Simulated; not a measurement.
# SnO: B on a Sn site, part 2 of 3

Aim: put B on a Sn site into a supercell of SnO, relax it, and see where its spin, its levels and any extra charge sit.

DFT PBE, scalar-relativistic, plane waves, PAW. The steps go on from the part before.

### Step 4. The neutral defect

input.yaml

```yaml
crystal:
  lattice:
    - [-10.947648, 0.0, 0.0]
    - [0.0, -10.951184, 0.0]
    - [0.0, 5.475592, 10.22196]
  atoms:
    - { symbol: B, position: [0.082880558, 0.2780946649, 0.8140607685], spin: 0.2 }
    - { symbol: Sn, position: [0.0086689707, 0.8064611883, 0.8640004061] }
    - { symbol: Sn, position: [0.7496233916, 0.0628282223, 0.8597579537] }
    - { symbol: Sn, position: [0.7504028355, 0.5490129815, 0.8601377248] }
    - { symbol: Sn, position: [0.5143646277, 0.8082847239, 0.8648274257] }
    - { symbol: Sn, position: [0.4789475112, 0.3067120399, 0.8618442529] }
    - { symbol: Sn, position: [0.2649007367, 0.567283753, 0.8654350134] }
    - { symbol: Sn, position: [0.2640407155, 0.0464985201, 0.8651463972] }
    - { symbol: Sn, position: [0.0003316353, 0.192771488, 0.137536705] }
    - { symbol: Sn, position: [0.0003499277, 0.6933697335, 0.1372522957] }
    - { symbol: Sn, position: [0.7434412407, 0.9462257139, 0.1408122628] }
    - { symbol: Sn, position: [0.7516297468, 0.4462899898, 0.140847743] }
    - { symbol: Sn, position: [0.5036932805, 0.6951550531, 0.1397442897] }
    - { symbol: Sn, position: [0.5034545025, 0.1953413047, 0.1395398415] }
    - { symbol: Sn, position: [0.2510858588, 0.4429830772, 0.1378920474] }
    - { symbol: Sn, position: [0.2443976455, 0.9419266505, 0.1356304568] }
    - { symbol: Sn, position: [-0.0048013277, 0.0561159397, 0.3641187025] }
    - { symbol: Sn, position: [0.0028343777, 0.5579975673, 0.3671159004] }
    - { symbol: Sn, position: [0.7535471789, 0.8094804898, 0.3688501831] }
    - { symbol: Sn, position: [0.7532946093, 0.3109189808, 0.368758769] }
    - { symbol: Sn, position: [0.5011919078, 0.5594184006, 0.3680596411] }
    - { symbol: Sn, position: [0.490482917, 0.0572125918, 0.3638205137] }
    - { symbol: Sn, position: [0.2519892794, 0.306850279, 0.3641846074] }
    - { symbol: Sn, position: [0.2519044846, 0.8056369786, 0.3644113549] }
    - { symbol: Sn, position: [-0.0113307649, 0.4380442305, 0.6365621193] }
    - { symbol: Sn, position: [-0.0126418282, 0.9482792491, 0.6370554516] }
    - { symbol: Sn, position: [0.7295527671, 0.190622081, 0.6288162626] }
    - { symbol: Sn, position: [0.7598801465, 0.6934165617, 0.6351701222] }
    - { symbol: Sn, position: [0.5054376077, 0.9388105673, 0.6324883591] }
    - { symbol: Sn, position: [0.5065304362, 0.4454965634, 0.6329191505] }
    - { symbol: Sn, position: [0.255270922, 0.6921543542, 0.6361738378] }
    - { symbol: Sn, position: [0.2792990794, 0.1701097655, 0.5894999895] }
    - { symbol: O, position: [0.8703797362, 0.1246434008, 0.2464068143] }
    - { symbol: O, position: [0.8790870206, 0.6253947619, 0.2524530122] }
    - { symbol: O, position: [0.6187053819, 0.8846707279, 0.2647309306] }
    - { symbol: O, position: [0.6296637812, 0.3793050184, 0.2568495426] }
    - { symbol: O, position: [0.3786775184, 0.6240748457, 0.2483768031] }
    - { symbol: O, position: [0.3720393278, 0.1196508104, 0.2422600387] }
    - { symbol: O, position: [0.1281156709, 0.3766625796, 0.2567189644] }
    - { symbol: O, position: [0.1223710002, 0.8769084554, 0.2552477867] }
    - { symbol: O, position: [0.8412157717, 0.094377817, 0.7142601017], spin: 0.2 }
    - { symbol: O, position: [0.8882560831, 0.626512252, 0.7474776073] }
    - { symbol: O, position: [0.6365722001, 0.8754621683, 0.748093214] }
    - { symbol: O, position: [0.6020308912, 0.3824613112, 0.762728764] }
    - { symbol: O, position: [0.3892258813, 0.6269060221, 0.7517551401] }
    - { symbol: O, position: [0.3529782459, 0.1093711902, 0.7251962795] }
    - { symbol: O, position: [0.0872866939, 0.3923184987, 0.8111293275], spin: 0.2 }
    - { symbol: O, position: [0.1387424816, 0.8787111053, 0.7536499016] }
    - { symbol: O, position: [0.8418917226, 0.3718272385, 0.7154299599], spin: 0.2 }
    - { symbol: O, position: [0.8873760452, 0.8726767826, 0.7496362979] }
    - { symbol: O, position: [0.6011029738, 0.1321327212, 0.7617991314] }
    - { symbol: O, position: [0.6369489979, 0.6252463673, 0.748370541] }
    - { symbol: O, position: [0.3892543638, 0.8738961224, 0.7499171305] }
    - { symbol: O, position: [0.3551476747, 0.3654939545, 0.7245568604] }
    - { symbol: O, position: [0.1382503975, 0.620616293, 0.7535739449] }
    - { symbol: O, position: [0.0842880315, 0.1601646297, 0.8103683658], spin: 0.2 }
    - { symbol: O, position: [0.8703684649, 0.8711804142, 0.244525961] }
    - { symbol: O, position: [0.8790079718, 0.3768201873, 0.2506651142] }
    - { symbol: O, position: [0.6298029518, 0.6303614792, 0.2573253879] }
    - { symbol: O, position: [0.6185039413, 0.1328705906, 0.2650681514] }
    - { symbol: O, position: [0.3784647427, 0.3741739688, 0.2499417622] }
    - { symbol: O, position: [0.3719834973, 0.8728219908, 0.2440802832] }
    - { symbol: O, position: [0.1224399982, 0.1252922278, 0.2550523347] }
    - { symbol: O, position: [0.1283737524, 0.6267505582, 0.2559986211] }
magnetization:
  spin_polarized: true
basis:
  ecutwfc: 420
  fft_grid_basis: typed
kpoints:
  mp_grid: { grid: [1, 1, 1] }
hamiltonian:
  xc: pbe
  pseudopotentials: { kind: paw }
scf:
  occupations: { method: gaussian, width: 0.05 }
output:
  forces: true
  stress: false
  eigenvalues: true
  bader: true
  write_density: true
  volumetric_format: npy
  populations: true
```

Command:

```
$ dft run input.yaml --threads 8 --pin off --max-ram 16384MiB --backend cpu --events-out ev --progress --plain --runs-dir out
```

Standard output:

```text
Warning: RAYON_NUM_THREADS=8 ignored (pool sized by the plan → 8); use --threads N
Engine: dft, aarch64-unknown-linux-gnu
Pseudopotentials: kind: paw
Pseudopotential: B, paw, valence charge 3, recommended cutoff 420 eV (normal), B.paw
Pseudopotential: Sn, paw, valence charge 14, recommended cutoff 420 eV (normal), Sn.paw
Pseudopotential: O, paw, valence charge 6, recommended cutoff 420 eV (normal), O.paw
Functional definition: PBE
  parameter kappa = 0.804
  parameter beta = 0.06672455060314922
  exchange = pbe_x(kappa = kappa, mu = beta*pi^2/3)
  correlation = pbe_c(beta = beta)
Crystal: 64 atoms, lattice volume = 1225.508 Å³
Basis set: ecut = 420 eV, 23981 PW (Γ), exchange–correlation on 150×150×160 points (8 copies of the dense FFT grid, shifted against one another)
Bands: 379, of which v1, the nominal top of the filled ones, is band 315 counted from 1 (314 counted from 0)
Symmetry: 1 space group operations
Space group: P1 (ITA 1), of the structure as read, at distance tolerance 1.1e-4 Å
Magnetic group: BNS 1.1 (UNI 1), of the structure as read, at distance tolerance 1.1e-4 Å
k-points: 1
Non-local potential: B, projectors of the file, l = 0: 2, l = 1: 2, l = 2: 1
Non-local potential: Sn, projectors of the file, l = 0: 2, l = 1: 2, l = 2: 2, l = 3: 2
Non-local potential: O, projectors of the file, l = 0: 2, l = 1: 2, l = 2: 1
PAW form: soft (Blöchl's): semilocal exchange-correlation on the pseudo side does not see the compensation charge
PAW one-centre angular grid: B, 110 points (default); XC on 64 Gauss nodes
PAW one-centre angular grid: Sn, 590 points (default); XC on 64 Gauss nodes
PAW one-centre angular grid: O, 110 points (default); XC on 64 Gauss nodes
Initial density: superposition of atomic densities (chi_scale 0.1, normalization cell, long waves kept (reshape's long-wave potential 0.37 eV rms))
Starting moments: Σ|m| = 1 μB on 5 of 64 sites
Initial wavefunctions: pseudopotential atomic-orbital guess
Functional: x = pbe(κ = 0.804, μ = 0.2195149727645171), c = pbe(β = 0.06672455060314922)
SCF iter   1: F=—  HF=-205074.719529 eV  |F-HF|=—  |Δ(HF+E_count)|=         —  Δρ=2.40e-2 (↑2.40e-2 ↓2.37e-2)  dr2=3.64e1  dr2_m=1.16e-1  M=0.034 μB ∫|m|=0.225 μB  β_m=0.30  ethr=3.10e-3  ⟨swp⟩=6.0  Hψ=2917  notcnv=0  defer=18
preconditioner: auto → Kerker (q_TF=auto, 2.441 Å⁻¹)  [metal: Δε(μ)=0.003 eV  Ē_g=18.156 eV  σ=0.050 eV  W_gap=0.03  n_scr=298 (ndim 8)  ℏωp=26.6 eV  f_vac=0.010  D(μ)=22.55/eV (n_scr^D=124)]
spin=Collinear: Kerker preconditioning applied to the charge; magnetization (m = ρ↑ − ρ↓) channel mixes plain (no charge-response kernel on spin).
SCF iter   2: F=—  HF=-205070.520382 eV  |F-HF|=—  |Δ(HF+E_count)|=    4.20e0  Δρ=1.72e-2 (↑1.72e-2 ↓1.69e-2)  dr2=2.19e1  dr2_m=6.49e-2  M=0.026 μB ∫|m|=0.233 μB  β_m=0.30  ethr=3.10e-3  ⟨swp⟩=2.0  Hψ=882  notcnv=0  defer=118
SCF iter   3: F=—  HF=-205065.672927 eV  |F-HF|=—  |Δ(HF+E_count)|=    4.85e0  Δρ=6.36e-3 (↑6.25e-3 ↓6.36e-3)  dr2=3.49e0  dr2_m=3.57e-2  M=0.021 μB ∫|m|=0.133 μB  β_m=0.30  ethr=3.10e-3  ⟨swp⟩=3.0  Hψ=1290  notcnv=0  defer=118
[... 5 lines left out ...]
spin-set hold released at iteration 7 (site moments contracting): the magnetisation degrees of freedom join the quasi-Newton model from the next iteration; the mixer history was flushed
[... 21 lines left out ...]
SCF iter  29: F=-205064.933793 eV  HF=-205064.933793 eV  |F-HF|=2.05e-7  |Δ(HF+E_count)|=   4.21e-5  Δρ=1.85e-6 (↑1.85e-6 ↓1.65e-6)  dr2=2.47e-7  dr2_m=5.87e-9  M=0.720 μB ∫|m|=0.820 μB  β_m=0.65  ethr=1.57e-11  ⟨swp⟩=5.0  Hψ=2354  notcnv=0
SCF iter  30: F=-205064.933792 eV  HF=-205064.933791 eV  |F-HF|=4.30e-7  |Δ(HF+E_count)|=   1.78e-6  Δρ=3.02e-6 (↑2.98e-6 ↓3.02e-6)  dr2=2.20e-8  dr2_m=1.01e-7  M=0.709 μB ∫|m|=0.806 μB  β_m=0.65  ethr=1.57e-11  ⟨swp⟩=7.0  Hψ=3328  notcnv=0  recentre
SCF iter  31: F=-205064.933793 eV  HF=-205064.933793 eV  |F-HF|=1.83e-8  |Δ(HF+E_count)|=   1.76e-6  Δρ=3.55e-7 (↑3.23e-7 ↓3.55e-7)  dr2=2.50e-8  dr2_m=5.74e-10  M=0.718 μB ∫|m|=0.818 μB  ethr=3.50e-12  ⟨swp⟩=6.0  Hψ=2906  notcnv=0
[... 117 lines left out ...]
    19     Sn     13.1814     0.0162
    20     Sn     13.1907     0.0215
    21     Sn     13.1039     0.0242
    22     Sn     13.1806     0.0254
    23     Sn     13.1822     0.0260
    24     Sn     13.1705     0.0214
    25     Sn     13.1685     0.0204
    26     Sn     13.1641     0.0120
    27     Sn     13.1832     0.0163
    28     Sn     13.1868     0.0227
    29     Sn     13.1866     0.0233
    30     Sn     13.1930     0.0258
    31     Sn     13.3664     0.0568
    32      O      6.7606     0.0012
    33      O      6.7580     0.0011
    34      O      6.7505     0.0011
    35      O      6.7566     0.0007
    36      O      6.7554     0.0015
    37      O      6.7619     0.0010
    38      O      6.7598     0.0018
    39      O      6.7577     0.0007
    40      O      6.7785     0.0009
    41      O      6.7562     0.0014
    42      O      6.7570     0.0011
    43      O      6.7576     0.0016
    44      O      6.7566     0.0015
    45      O      6.7527     0.0028
    46      O      6.4852     0.0017
    47      O      6.7585     0.0016
    48      O      6.7771     0.0005
    49      O      6.7562     0.0012
    50      O      6.7574     0.0014
    51      O      6.7566     0.0010
    52      O      6.7565     0.0013
    53      O      6.7511     0.0025
    54      O      6.7576     0.0013
    55      O      6.4891     0.0014
    56      O      6.7607     0.0014
    57      O      6.7583     0.0012
    58      O      6.7569     0.0009
    59      O      6.7505     0.0014
    60      O      6.7556     0.0017
    61      O      6.7618     0.0011
    62      O      6.7578     0.0008
    63      O      6.7596     0.0019
  spilling = 0.003464 (of n_electrons = 629.000000)
--- Bader charges: 64 sites ---
  site symbol  charge [e]  shift [e]    m [muB]
     0      B      2.2482     0.0005    -0.0001
     1     Sn      1.2615     0.0018     0.0135
     2     Sn      1.2618     0.0026     0.0142
     3     Sn      1.2611     0.0025     0.0142
     4     Sn      1.2539     0.0019     0.0198
     5     Sn      1.2299     0.0021     0.0263
     6     Sn      1.2652     0.0026     0.0233
     7     Sn      1.2653     0.0025     0.0239
     8     Sn      1.2741     0.0016     0.0128
     9     Sn      1.2734     0.0016     0.0129
    10     Sn      1.2550     0.0016     0.0168
    11     Sn      1.2678     0.0020     0.0123
    12     Sn      1.2569     0.0018     0.0203
    13     Sn      1.2568     0.0018     0.0204
    14     Sn      1.2606     0.0015     0.0191
    15     Sn      1.2594     0.0021     0.0198
    16     Sn      1.2464     0.0016     0.0156
    17     Sn      1.2547     0.0021     0.0202
    18     Sn      1.2557     0.0017     0.0166
    19     Sn      1.2555     0.0017     0.0165
    20     Sn      1.2481     0.0014     0.0218
    21     Sn      1.3072     0.0031     0.0265
    22     Sn      1.2542     0.0019     0.0271
    23     Sn      1.2527     0.0018     0.0277
    24     Sn      1.2519     0.0027     0.0211
    25     Sn      1.2558     0.0027     0.0201
    26     Sn      1.2694     0.0028     0.0139
    27     Sn      1.2553     0.0020     0.0166
    28     Sn      1.2469     0.0020     0.0239
    29     Sn      1.2469     0.0020     0.0243
    30     Sn      1.2394     0.0012     0.0258
    31     Sn      0.9740     0.0032     0.0533
    32      O     -1.2710     0.0018     0.0019
    33      O     -1.2663     0.0018     0.0020
    34      O     -1.2521     0.0018     0.0023
    35      O     -1.2649     0.0018     0.0015
    36      O     -1.2641     0.0017     0.0030
    37      O     -1.2649     0.0019     0.0021
    38      O     -1.2679     0.0019     0.0030
    39      O     -1.2657     0.0018     0.0014
    40      O     -1.2499     0.0048     0.0014
    41      O     -1.2632     0.0025     0.0024
    42      O     -1.2665     0.0021     0.0021
    43      O     -1.2611     0.0022     0.0023
    44      O     -1.2681     0.0023     0.0029
    45      O     -1.2554     0.0018     0.0047
    46      O     -1.5458     0.0004     0.0030
    47      O     -1.2572     0.0019     0.0028
    48      O     -1.2482     0.0048     0.0011
    49      O     -1.2635     0.0025     0.0022
    50      O     -1.2610     0.0022     0.0021
    51      O     -1.2667     0.0021     0.0020
    52      O     -1.2678     0.0023     0.0026
    53      O     -1.2549     0.0018     0.0044
    54      O     -1.2569     0.0017     0.0025
    55      O     -1.5448     0.0004     0.0027
    56      O     -1.2710     0.0018     0.0021
    57      O     -1.2663     0.0018     0.0021
    58      O     -1.2652     0.0018     0.0017
    59      O     -1.2520     0.0018     0.0026
    60      O     -1.2644     0.0018     0.0032
    61      O     -1.2651     0.0020     0.0023
    62      O     -1.2655     0.0017     0.0015
    63      O     -1.2676     0.0019     0.0032
  estimated error of the sums over rays = 4.7e-4 e
```

Run time: 2.3 min. Hardware: 8 threads of Arm Neoverse V1, shared host; peak memory 2.7 GiB.

Spin density, up less down.

Spin density, up less down in a lattice plane of the grid's cell (edges 10.95 and 11.60 Å, at 0.000 of the third edge), which holds Sn.

Ten even steps from ' ' (-0.44 × 10⁻³ e/Å³) to '@' (2.96 × 10⁻³ e/Å³):
```
==::......::..........::......--++++..  ==**
--..........................::++**::::..**++
............................--++==------++--
............................::--::  ::--::..
....::............::........................
..++==::......::====....--::........::::::..
::%%++::....--**##==++::**==::....::==++::++
**%%==....::**@@----::%%%%==....::++%%==::::
%%**--....==####..  **@@##--....++%%@@--  --
**++..  --****--  --##@@**::  ==%%%%++....++
##==  ::##**--....==##@@==  ::%%%%++::..::++
++::::--##==::..::==%%**------@@++::....--**
::==--++==::....::==**::++--**==::....::==++
....----::........::--....----::......::----
....::::......::..........::..::......::::..
....::::  ..====::........--==--....::::....
..::--..--::##**--......--##++::--..--::....
::--::..::==@@++::....--**@@::::..----::....
--==..  --##++::....::--****..  --==--....::
==--....----::......::----::  ::====::  ..==
```
Columns run along the first of these edges and rows up along the second, over one cell in 22 and 20 even steps from the bottom left corner. Atoms in the plane (fractional): Sn at (0.81, 0.86), Sn at (0.19, 0.14), Sn at (0.69, 0.14), Sn at (0.06, 0.36), Sn at (0.56, 0.37), Sn at (0.44, 0.64), Sn at (0.95, 0.64).

*What does the spin density show?*

The supercell carries 0.7 μB.
The unpaired spin is spread through the supercell, as for a shallow or band-like state: under 10 % lies on the atoms within 3.2 Å of the site, which are 10 % of all atoms.

Density of the defect cell less that of the perfect one in a lattice plane of the grid's cell (edges 10.95 and 11.60 Å, at 0.000 of the third edge), which holds Sn.

Ten even steps from ' ' (-11.27 e/Å³) to '@' (2.21 e/Å³):
```
%%%%%%%%%%%%%%####%%%%%%%%%%%%%%%%%%%%%%%%%%
%%%%%%%%%%%%++::**%%%%%%%%%%%%%%%%##%%%%%%%%
%%%%%%%%%%##    ##%%%%%%%%%%%%%%##**@@%%%%%%
%%%%%%%%%%##**##%%%%%%%%%%%%%%%%%%%%%%%%%%%%
%%%%%%%%%%%%%%%%%%%%%%%%%%%%%%%%%%%%%%%%%%%%
%%%%%%%%%%%%%%%%%%%%%%%%%%%%%%%%%%%%%%%%%%%%
@@%%%%%%%%%%%%%%%%####%%%%%%%%%%%%%%%%%%**%%
%%%%%%%%%%%%%%%%%%##%%%%%%%%%%%%%%%%%%##**@@
%%%%%%%%%%%%%%%%%%%%%%%%%%%%%%%%%%%%%%%%%%%%
%%%%%%%%%%%%%%%%%%%%%%%%%%%%%%%%%%%%%%%%%%%%
%%%%%%%%%%%%%%%%%%%%%%%%%%%%%%%%%%%%%%%%%%%%
%%@@####%%%%%%%%%%%%%%%%@@%%%%%%%%%%%%%%%%%%
@@%%**%%%%%%%%%%%%%%%%@@%%**%%%%%%%%%%%%%%%%
%%%%%%%%%%%%%%%%%%%%%%%%##%%%%%%%%%%%%%%%%%%
%%%%%%%%%%%%%%%%%%%%%%%%%%%%%%%%%%%%%%%%%%%%
%%%%%%%%%%%%%%%%%%%%%%%%%%%%%%%%%%%%%%%%%%%%
%%%%%%%%@@####%%%%%%%%%%%%%%%%@@####%%%%%%%%
%%%%%%@@####%%%%%%%%%%%%%%%%%%%%##%%%%%%%%%%
%%%%%%%%%%%%%%%%%%%%%%%%%%%%%%%%%%%%%%%%%%%%
%%%%%%%%%%%%%%%%%%%%%%%%%%%%%%%%%%%%%%%%%%%%
```
Columns run along the first of these edges and rows up along the second, over one cell in 22 and 20 even steps from the bottom left corner. Atoms in the plane (fractional): Sn at (0.81, 0.86), Sn at (0.19, 0.14), Sn at (0.69, 0.14), Sn at (0.06, 0.36), Sn at (0.56, 0.37), Sn at (0.44, 0.64), Sn at (0.95, 0.64).

### Step 5. Energy-resolved densities of the defect cell

input.yaml: that of step 4 with these lines changed.

```diff
@@ -6,3 +6,3 @@
   atoms:
-    - { symbol: B, position: [0.082880558, 0.2780946649, 0.8140607685], spin: 0.2 }
+    - { symbol: B, position: [0.082880558, 0.2780946649, 0.8140607685] }
     - { symbol: Sn, position: [0.0086689707, 0.8064611883, 0.8640004061] }
@@ -37,3 +37,3 @@
     - { symbol: Sn, position: [0.255270922, 0.6921543542, 0.6361738378] }
-    - { symbol: Sn, position: [0.2792990794, 0.1701097655, 0.5894999895] }
+    - { symbol: Sn, position: [0.2792990794, 0.1701097655, 0.5894999895], spin: 0.01 }
     - { symbol: O, position: [0.8703797362, 0.1246434008, 0.2464068143] }
@@ -46,3 +46,3 @@
     - { symbol: O, position: [0.1223710002, 0.8769084554, 0.2552477867] }
-    - { symbol: O, position: [0.8412157717, 0.094377817, 0.7142601017], spin: 0.2 }
+    - { symbol: O, position: [0.8412157717, 0.094377817, 0.7142601017] }
     - { symbol: O, position: [0.8882560831, 0.626512252, 0.7474776073] }
@@ -52,5 +52,5 @@
     - { symbol: O, position: [0.3529782459, 0.1093711902, 0.7251962795] }
-    - { symbol: O, position: [0.0872866939, 0.3923184987, 0.8111293275], spin: 0.2 }
+    - { symbol: O, position: [0.0872866939, 0.3923184987, 0.8111293275] }
     - { symbol: O, position: [0.1387424816, 0.8787111053, 0.7536499016] }
-    - { symbol: O, position: [0.8418917226, 0.3718272385, 0.7154299599], spin: 0.2 }
+    - { symbol: O, position: [0.8418917226, 0.3718272385, 0.7154299599] }
     - { symbol: O, position: [0.8873760452, 0.8726767826, 0.7496362979] }
@@ -61,3 +61,3 @@
     - { symbol: O, position: [0.1382503975, 0.620616293, 0.7535739449] }
-    - { symbol: O, position: [0.0842880315, 0.1601646297, 0.8103683658], spin: 0.2 }
+    - { symbol: O, position: [0.0842880315, 0.1601646297, 0.8103683658] }
     - { symbol: O, position: [0.8703684649, 0.8711804142, 0.244525961] }
@@ -82,2 +82,3 @@
   occupations: { method: gaussian, width: 0.05 }
+  n_extra_bands: 23
 output:
@@ -86,5 +87,24 @@
   eigenvalues: true
-  bader: true
-  write_density: true
+  bader: false
+  write_density: false
   volumetric_format: npy
   populations: true
+  band_densities:
+    - { e_range: [-0.25, 0.25] }
+    - { e_range: [-1.2, 0.0] }
+    - { e_range: [0.0, 1.2] }
+    - { e_range: [-0.07, 0.14] }
+    - { e_range: [-0.74, -0.67] }
+    - { e_range: [0.72, 0.8] }
+    - { e_range: [-1.73, -1.1] }
+  dos:
+    e_range: [-30, 8]
+    de: 0.02
+    method: { smearing: { sigma: 0.03, scheme: gaussian } }
+    projected: { site_lists: { B: [B], O: [O], Sn: [Sn] } }
+checkpoint:
+  read: start.run
+  write: ck
+  compress: false
+  write_wavefunctions: false
+  write_every: 100000
```

Command:

```
$ dft run input.yaml --threads 8 --pin off --max-ram 16384MiB --backend cpu --events-out ev --progress --plain --runs-dir out
```

Standard output (excerpt; [...] marks lines left out):

```text
Warning: the band count 338 (scf.n_extra_bands) hosts the net moment |M| = 0.0100 μB (N_el = 629) but caps the reachable moment at 2·n_bands − N_el = 47.0000 μB, below the 379 bands that the automatic rule leaves for it — a moment growing past the seed, or the majority channel's smearing [...]
Warning: checkpoint.read: spin seed differs: saved e2fb47bf2d32…, current d476de894c82…; the loaded state replaces the seed-built initial guess (but the starting_ns of a DFT+U solve that opens without the state's occupation matrices), so the run may converge into the producing seed's [...]
Warning: RAYON_NUM_THREADS=8 ignored (pool sized by the plan → 8); use --threads N
[...]
    62      O      6.7578     0.0008
    63      O      6.7596     0.0019
  spilling = 0.003464 (of n_electrons = 629.000000)
--- Band densities, each state counted as filled ---
  window                                       electrons  max residual (eV)  cut levels
  e_range: [-0.25, 0.25]             2.000000 + 2.000000             1.3e-6           0
  e_range: [-1.2, 0]                 3.000000 + 2.000000             1.9e-6           0
  e_range: [0, 1.2]                  2.000000 + 3.000000             1.3e-6           0
  e_range: [-0.07, 0.14]             2.000000 + 2.000000             1.3e-6           0
  e_range: [-0.74, -0.67]            1.000000 + 1.000000             7.9e-7           0
  e_range: [0.72, 0.8]               1.000000 + 1.000000             9.3e-7           0
  e_range: [-1.73, -1.1]             6.000000 + 6.000000             1.9e-6           0
```

Wall time 37 s (8 threads of Arm Neoverse V1, shared host); peak memory 3.8 GiB.

A state near the Fermi level.

- The state is spread through the supercell, as for a shallow or band-like state: under 10 % lies on the atoms within 3.2 Å of the site, which are 10 % of all atoms.
- Its character is Sn 5p (75 %) and O 2s (10 %).
- The window holds 4 spin-orbitals, partly filled.
- The perfect supercell's gap is 0.5 eV at this level.

(Part 2 of 3 ends here.)
